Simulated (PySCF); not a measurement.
**BHBrOF (SMILES OB(F)Br): levels of theory compared**

Wanted: a comparison of 3 runs (BLYP/STO-3G, BLYP/3-21G, BLYP/6-31G*) of BHBrOF. 

The calculation is run with PySCF 2.14.0.

## (1) The structure to begin with

BHBrOF: 5 atoms, total charge 0, spin state singlet. As SMILES, `OB(F)Br`. Geometry: relaxed at PBE0-D4/def2-TZVP. This is one conformer, not always the lowest.

Bond lengths: O1–B2 1.340 Å, B2–F3 1.314 Å, B2–Br4 1.930 Å, O1–H5 0.960 Å. Angles: O1–B2–F3 119.1°, O1–B2–Br4 122.4°, F3–B2–Br4 118.5°, B2–O1–H5 113.9°.

## (2) The energy at BLYP/STO-3G (run 1)

Input file run.py:

```python
from pyscf import gto, dft

mol = gto.M(
    atom='''
O      0.569500     0.867200     0.320300
B      0.066600    -0.363700     0.155800
F      0.507600    -1.341700     0.914000
Br    -1.288700    -0.759000    -1.159600
H      0.194900     1.523600    -0.271900
''',
    max_memory=1860,
    charge=0,
    basis='sto-3g',
    verbose=4,
    spin=0,
)

mf = dft.RKS(mol)
mf.xc = 'blyp'
mf.grids.level = 4
mf.conv_tol = 1e-10
mf.kernel()
if not mf.converged:
    mf = mf.newton().run(mf.mo_coeff, mf.mo_occ)

energy = mf.e_tot
print(f'total energy: {energy:.8f} hartree')
```

The run is started by

```bash
$ OMP_NUM_THREADS=1 python run.py
```

Standard output:

```text
PySCF version 2.14.0

[INPUT] num. atoms = 5
[INPUT] num. electrons = 58
[INPUT] charge = 0
[INPUT] spin (= nelec alpha-beta = 2S) = 0
[INPUT] symmetry False subgroup None
[INPUT] Mole.unit = angstrom
[INPUT] Symbol           X                Y                Z      unit          X                Y                Z       unit  Magmom
[INPUT]  1 O      0.569500000000   0.867200000000   0.320300000000 AA    1.076199027940   1.638770495223   0.605279277698 Bohr   0.0
[INPUT]  2 B      0.066600000000  -0.363700000000   0.155800000000 AA    0.125855759896  -0.687293391504   0.294419330207 Bohr   0.0
[INPUT]  3 F      0.507600000000  -1.341700000000   0.914000000000 AA    0.959224980829  -2.535445541329   1.727209677852 Bohr   0.0
[INPUT]  4 Br    -1.288700000000  -0.759000000000  -1.159600000000 AA   -2.435290056727  -1.434302128545  -2.191326414046 Bohr   0.0
[INPUT]  5 H      0.194900000000   1.523600000000  -0.271900000000 AA    0.368307621678   2.879186723387  -0.513816533269 Bohr   0.0

nuclear repulsion = 223.241259780659
number of shells = 18
number of NR pGTOs = 102
number of NR cGTOs = 34
basis = sto-3g
ecp = {}

******** <class 'pyscf.dft.rks.RKS'> ********
method = RKS
initial guess = minao
damping factor = 0
level_shift factor = 0
DIIS = <class 'pyscf.scf.diis.CDIIS'>
diis_start_cycle = 1
diis_space = 8
diis_damp = 0
SCF conv_tol = 1e-10
SCF conv_tol_grad = None
SCF max_cycles = 50
direct_scf = True
direct_scf_tol = 1e-13
XC library pyscf.dft.libxc version 7.0.0
    S. Lehtola, C. Steigemann, M. J.T. Oliveira, and M. A.L. Marques.,  SoftwareX 7, 1–5 (2018)
XC functionals = blyp
    A. D. Becke.,  Phys. Rev. A 38, 3098 (1988)
    C. Lee, W. Yang, and R. G. Parr.,  Phys. Rev. B 37, 785 (1988)
    B. Miehlich, A. Savin, H. Stoll, and H. Preuss.,  Chem. Phys. Lett. 157, 200 (1989)
radial grids:
    Treutler-Ahlrichs [JCP 102, 346 (1995); DOI:10.1063/1.469408] (M4) radial grids

becke partition: Becke, JCP 88, 2547 (1988); DOI:10.1063/1.454033
pruning grids: <function nwchem_prune>
grids dens level: 4
symmetrized grids: False
atomic radii adjust function: <function treutler_atomic_radii_adjust>
small_rho_cutoff = 0
Set gradient conv threshold to 1e-05
Initial guess from minao.
tot grids = 131096
init E= -2740.72454668142
  HOMO = -0.473724985688666  LUMO = -0.0984700205238475  gap/eV = 10.21121
cycle= 1 E= -2743.5094129182  delta_E= -2.78  |g|= 0.65  |ddm|= 2.91
  HOMO = -0.0880118286916087  LUMO = 0.0868370833312312  gap/eV = 4.75788
cycle= 2 E= -2743.31154303394  delta_E= 0.198  |g|= 1.09  |ddm|= 2.21
  HOMO = -0.103996765794951  LUMO = 0.118766399908371  gap/eV = 6.06169
cycle= 3 E= -2743.65814232483  delta_E= -0.347  |g|= 0.146  |ddm|= 1.38
  HOMO = -0.127120400576428  LUMO = 0.128599638764264  gap/eV = 6.95850
cycle= 4 E= -2743.66522182182  delta_E= -0.00708  |g|= 0.0766  |ddm|= 0.362
  HOMO = -0.131110930648087  LUMO = 0.122155672381316  gap/eV = 6.89174
cycle= 5 E= -2743.66702914587  delta_E= -0.00181  |g|= 0.0147  |ddm|= 0.106
  HOMO = -0.129184500363203  LUMO = 0.119680608437686  gap/eV = 6.77196
cycle= 6 E= -2743.66712183475  delta_E= -9.27e-05  |g|= 0.00422  |ddm|= 0.0345
  HOMO = -0.129194601727541  LUMO = 0.120088297399159  gap/eV = 6.78333
cycle= 7 E= -2743.66712932299  delta_E= -7.49e-06  |g|= 0.000353  |ddm|= 0.00744
  HOMO = -0.129171943354109  LUMO = 0.120089368510416  gap/eV = 6.78275
cycle= 8 E= -2743.66712936305  delta_E= -4.01e-08  |g|= 2.08e-05  |ddm|= 0.000478
  HOMO = -0.129173349518434  LUMO = 0.120092102056865  gap/eV = 6.78286
cycle= 9 E= -2743.66712936321  delta_E= -1.58e-10  |g|= 1.37e-06  |ddm|= 3.04e-05
  HOMO = -0.129173417759342  LUMO = 0.120092255294774  gap/eV = 6.78286
cycle= 10 E= -2743.66712936321  delta_E= -1.82e-12  |g|= 7.47e-08  |ddm|= 2.11e-06
  HOMO = -0.129173413139319  LUMO = 0.120092251836283  gap/eV = 6.78286
Extra cycle  E= -2743.66712936322  delta_E= -1.36e-12  |g|= 1.38e-07  |ddm|= 2.76e-07
converged SCF energy = -2743.66712936322
total energy: -2743.66712936 hartree
```

It took 9 s on 1 thread of Intel Xeon at 2.50GHz (Skylake/Cascade Lake), shared host; peak memory 0.26 GiB.

## (3) The energy at BLYP/3-21G (run 2)

Input file input.py:

```python
# OB(F)Br
from pyscf import gto, dft

system = gto.M(
    atom='''
O      1.076199     1.638770     0.605279
B      0.125856    -0.687293     0.294419
F      0.959225    -2.535446     1.727210
Br    -2.435290    -1.434302    -2.191326
H      0.368308     2.879187    -0.513817
''',
    basis='3-21g',
    spin=0,
    max_memory=1860,
    verbose=4,
    unit='bohr',
)

mf = dft.RKS(system)
mf.xc = 'blyp'
mf.conv_tol = 1e-10
mf.grids.level = 4
mf.kernel()
if not mf.converged:
    mf = mf.newton().run(mf.mo_coeff, mf.mo_occ)

etot = mf.e_tot
print('Final energy', etot)
```

The run is started by

```bash
$ OMP_NUM_THREADS=1 python input.py
```

Standard output:

```text
PySCF version 2.14.0

[INPUT] num. atoms = 5
[INPUT] num. electrons = 58
[INPUT] charge = 0
[INPUT] spin (= nelec alpha-beta = 2S) = 0
[INPUT] symmetry False subgroup None
[INPUT] Mole.unit = bohr
[INPUT] Symbol           X                Y                Z      unit          X                Y                Z       unit  Magmom
[INPUT]  1 O      0.569499985215   0.867199737939   0.320299853048 AA    1.076199000000   1.638770000000   0.605279000000 Bohr   0.0
[INPUT]  2 B      0.066600127058  -0.363699792825   0.155799825262 AA    0.125856000000  -0.687293000000   0.294419000000 Bohr   0.0
[INPUT]  3 F      0.507600010145  -1.341700242718   0.914000170473 AA    0.959225000000  -2.535446000000   1.727210000000 Bohr   0.0
[INPUT]  4 Br    -1.288699969981  -0.758999931977  -1.159599780896 AA   -2.435290000000  -1.434302000000  -2.191326000000 Bohr   0.0
[INPUT]  5 H      0.194900200200   1.523600146377  -0.271900246983 AA    0.368308000000   2.879187000000  -0.513817000000 Bohr   0.0

nuclear repulsion = 223.241267904857
number of shells = 27
number of NR pGTOs = 102
number of NR cGTOs = 51
basis = 3-21g
ecp = {}

******** <class 'pyscf.dft.rks.RKS'> ********
method = RKS
initial guess = minao
damping factor = 0
level_shift factor = 0
DIIS = <class 'pyscf.scf.diis.CDIIS'>
diis_start_cycle = 1
diis_space = 8
diis_damp = 0
SCF conv_tol = 1e-10
SCF conv_tol_grad = None
SCF max_cycles = 50
direct_scf = True
direct_scf_tol = 1e-13
XC library pyscf.dft.libxc version 7.0.0
    S. Lehtola, C. Steigemann, M. J.T. Oliveira, and M. A.L. Marques.,  SoftwareX 7, 1–5 (2018)
XC functionals = blyp
    A. D. Becke.,  Phys. Rev. A 38, 3098 (1988)
    C. Lee, W. Yang, and R. G. Parr.,  Phys. Rev. B 37, 785 (1988)
    B. Miehlich, A. Savin, H. Stoll, and H. Preuss.,  Chem. Phys. Lett. 157, 200 (1989)
radial grids:
    Treutler-Ahlrichs [JCP 102, 346 (1995); DOI:10.1063/1.469408] (M4) radial grids

becke partition: Becke, JCP 88, 2547 (1988); DOI:10.1063/1.454033
pruning grids: <function nwchem_prune>
grids dens level: 4
symmetrized grids: False
atomic radii adjust function: <function treutler_atomic_radii_adjust>
small_rho_cutoff = 0
Set gradient conv threshold to 1e-05
[... 1 set-up line as earlier in the session ...]
tot grids = 131096
init E= -2759.02298687125
  HOMO = -0.331775990529968  LUMO = -0.0528014603750266  gap/eV = 7.59128
cycle= 1 E= -2761.18137022771  delta_E= -2.16  |g|= 0.825  |ddm|= 2.21
  HOMO = -0.176449441448411  LUMO = 0.0355928263616443  gap/eV = 5.76996
cycle= 2 E= -2760.81273772842  delta_E= 0.369  |g|= 1.63  |ddm|= 1.88
  HOMO = -0.224671393741787  LUMO = 0.00786379870862319  gap/eV = 6.32760
cycle= 3 E= -2761.29528318944  delta_E= -0.483  |g|= 0.225  |ddm|= 1.38
  HOMO = -0.247366491066364  LUMO = 0.00750886209525126  gap/eV = 6.93551
cycle= 4 E= -2761.30649528833  delta_E= -0.0112  |g|= 0.0885  |ddm|= 0.295
  HOMO = -0.251968692627591  LUMO = 0.00202116938207597  gap/eV = 6.91142
cycle= 5 E= -2761.30764377647  delta_E= -0.00115  |g|= 0.0237  |ddm|= 0.07
  HOMO = -0.248515617872675  LUMO = 0.00175540162418075  gap/eV = 6.81022
cycle= 6 E= -2761.30775569989  delta_E= -0.000112  |g|= 0.00824  |ddm|= 0.0339
  HOMO = -0.248695263025498  LUMO = 0.00284620070125685  gap/eV = 6.84479
cycle= 7 E= -2761.30777493114  delta_E= -1.92e-05  |g|= 0.00166  |ddm|= 0.0107
  HOMO = -0.248662537199857  LUMO = 0.0026838698594065  gap/eV = 6.83948
cycle= 8 E= -2761.30777561934  delta_E= -6.88e-07  |g|= 0.000119  |ddm|= 0.00214
  HOMO = -0.24865953776058  LUMO = 0.00269316992832458  gap/eV = 6.83966
cycle= 9 E= -2761.30777562309  delta_E= -3.75e-09  |g|= 8.12e-06  |ddm|= 0.000152
  HOMO = -0.248660493899805  LUMO = 0.00269296841656619  gap/eV = 6.83968
cycle= 10 E= -2761.30777562312  delta_E= -2.55e-11  |g|= 9e-07  |ddm|= 1.09e-05
  HOMO = -0.248660399803993  LUMO = 0.00269292956713274  gap/eV = 6.83967
Extra cycle  E= -2761.30777562311  delta_E= 7.28e-12  |g|= 1.53e-06  |ddm|= 2.01e-06
converged SCF energy = -2761.30777562311
Final energy -2761.307775623111
```

Run time: 11 s. Hardware: 1 thread of Intel Xeon at 2.50GHz (Skylake/Cascade Lake), shared host; peak memory 0.3 GiB.

## (4) A single-point energy at BLYP/6-31G(d) (spherical functions) (run 3)

Input file input.py:

```python
# OB(F)Br
from pyscf import gto, dft

mol = gto.M(
    atom='''
O      1.076199     1.638770     0.605279
B      0.125856    -0.687293     0.294419
F      0.959225    -2.535446     1.727210
Br    -2.435290    -1.434302    -2.191326
H      0.368308     2.879187    -0.513817
''',
    charge=0,
    spin=0,
    max_memory=1860,
    basis='6-31g*',
    unit='bohr',
    verbose=3,
)

ks = dft.RKS(mol, xc='blyp')
ks.grids.level = 4
ks.conv_tol = 1e-10
ks.kernel()
if not ks.converged:
    ks = ks.newton().run(ks.mo_coeff, ks.mo_occ)

energy = ks.e_tot
print('E(%s) = %.9f' % ('BLYP', energy))
```

The run is started by

```bash
$ OMP_NUM_THREADS=1 python input.py
```

Standard output:

```text
converged SCF energy = -2774.49454532224
E(BLYP) = -2774.494545322
```

Wall time 20 s (1 thread of Intel Xeon at 2.50GHz (Skylake/Cascade Lake), shared host); peak memory 0.39 GiB.

## (5) All runs side by side

| run | level | energy (Eh) | dipole moment (D) | HOMO energy (eV) | LUMO energy (eV) | wall time |
| --- | --- | --- | --- | --- | --- | --- |
| 1 | BLYP/STO-3G | -2743.667129 | 1.50 | -3.51 | 3.27 | 9 s |
| 2 | BLYP/3-21G | -2761.307776 | 2.09 | -6.77 | 0.07 | 11 s |
| 3 | BLYP/6-31G* (spherical functions) | -2774.494545 | 1.77 | -7.04 | -0.19 | 20 s |

## (6) Summary of results

```
            quantity           value
 run 3: total energy  -2774.49455 Eh
run 3: dipole moment          1.77 D
  run 3: HOMO energy        -7.04 eV
  run 3: LUMO energy        -0.19 eV
run 3: HOMO–LUMO gap         6.86 eV
```

In words: The dipole moment (its size) runs from 1.50 D (BLYP/STO-3G) to 2.09 D (BLYP/3-21G). The HOMO–LUMO gap runs from 6.78 eV (BLYP/STO-3G) to 6.86 eV (BLYP/6-31G*). In run 1 the basis is minimal, so the values are rough. All runs together took 40 s, the longest 20 s.
